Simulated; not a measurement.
# Yb in [Xe] 4f14 6s2: an all-electron calculation

Aim: the levels, the sizes of the orbitals and the parts of the energy of neutral ytterbium.

The numbers are computed with a radial shooting solver on a logarithmic mesh, Libxc functionals (Dirac Kohn-Sham, B86b exchange with PBE correlation, spin-unpolarised, spherical densities, finite nucleus), except any that are marked as measured or tabulated.

### 1 What is computed

| Quantity | Value |
| --- | --- |
| element | ytterbium (Z = 70) |
| charge | 0 |
| electrons | 70 |
| configuration | [Xe] 4f14 6s2 |
| nuclear rms radius | 5.3108 fm |

Outer shells as boxes (Hund's rule):

Yb
```
[Xe] core
4f [↑↓][↑↓][↑↓][↑↓][↑↓][↑↓][↑↓]
6s [↑↓]
```

### 2 Self-consistent calculation

Input:

```text
Z 70
configuration [Xe] 4f14 6s2 5d0 6p0
relativity Dirac
functional b86_mgc,pbe
spin unpolarised
j_filling energy
nucleus finite rms 5.3108 fm
c 137.035999084
```

Run with:

```bash
$ python run_ks.py task.json out
```

The same process makes all the runs of this session.

Q: Predict the outcome of this run.

The runs gave:

```
                        quantity                   value
                    total energy     -14075.4191 hartree
exchange-correlation share of it                  2.10 %
                            −T/E                  1.1106
          highest occupied level        4f7/2, -2.457 eV
    most extended occupied level  6s1/2, <r> = 3.92 bohr
 radius at density 0.001 e/bohr³               5.05 bohr
    maxima of the radial density                       4
         ionisation energy, NIST         6.254 (exp.) eV
```

6 principal shells are occupied and 4 maxima appear in the radial density; where shells overlap, one shows as a shoulder or not at all. −T/E is 1.111: with relativity the kinetic term as defined here no longer equals −E. The top level binds by 2.457 eV, 39 % of the NIST ionisation energy of 6.254 eV; the potential of a semilocal functional falls off too fast, so its top eigenvalue is too shallow. 

**Sources of the measured values.**

From NIST: ionisation energy of Yb 6.25416 eV.

The run behind this took 0.25 s on one thread (processor not recorded).
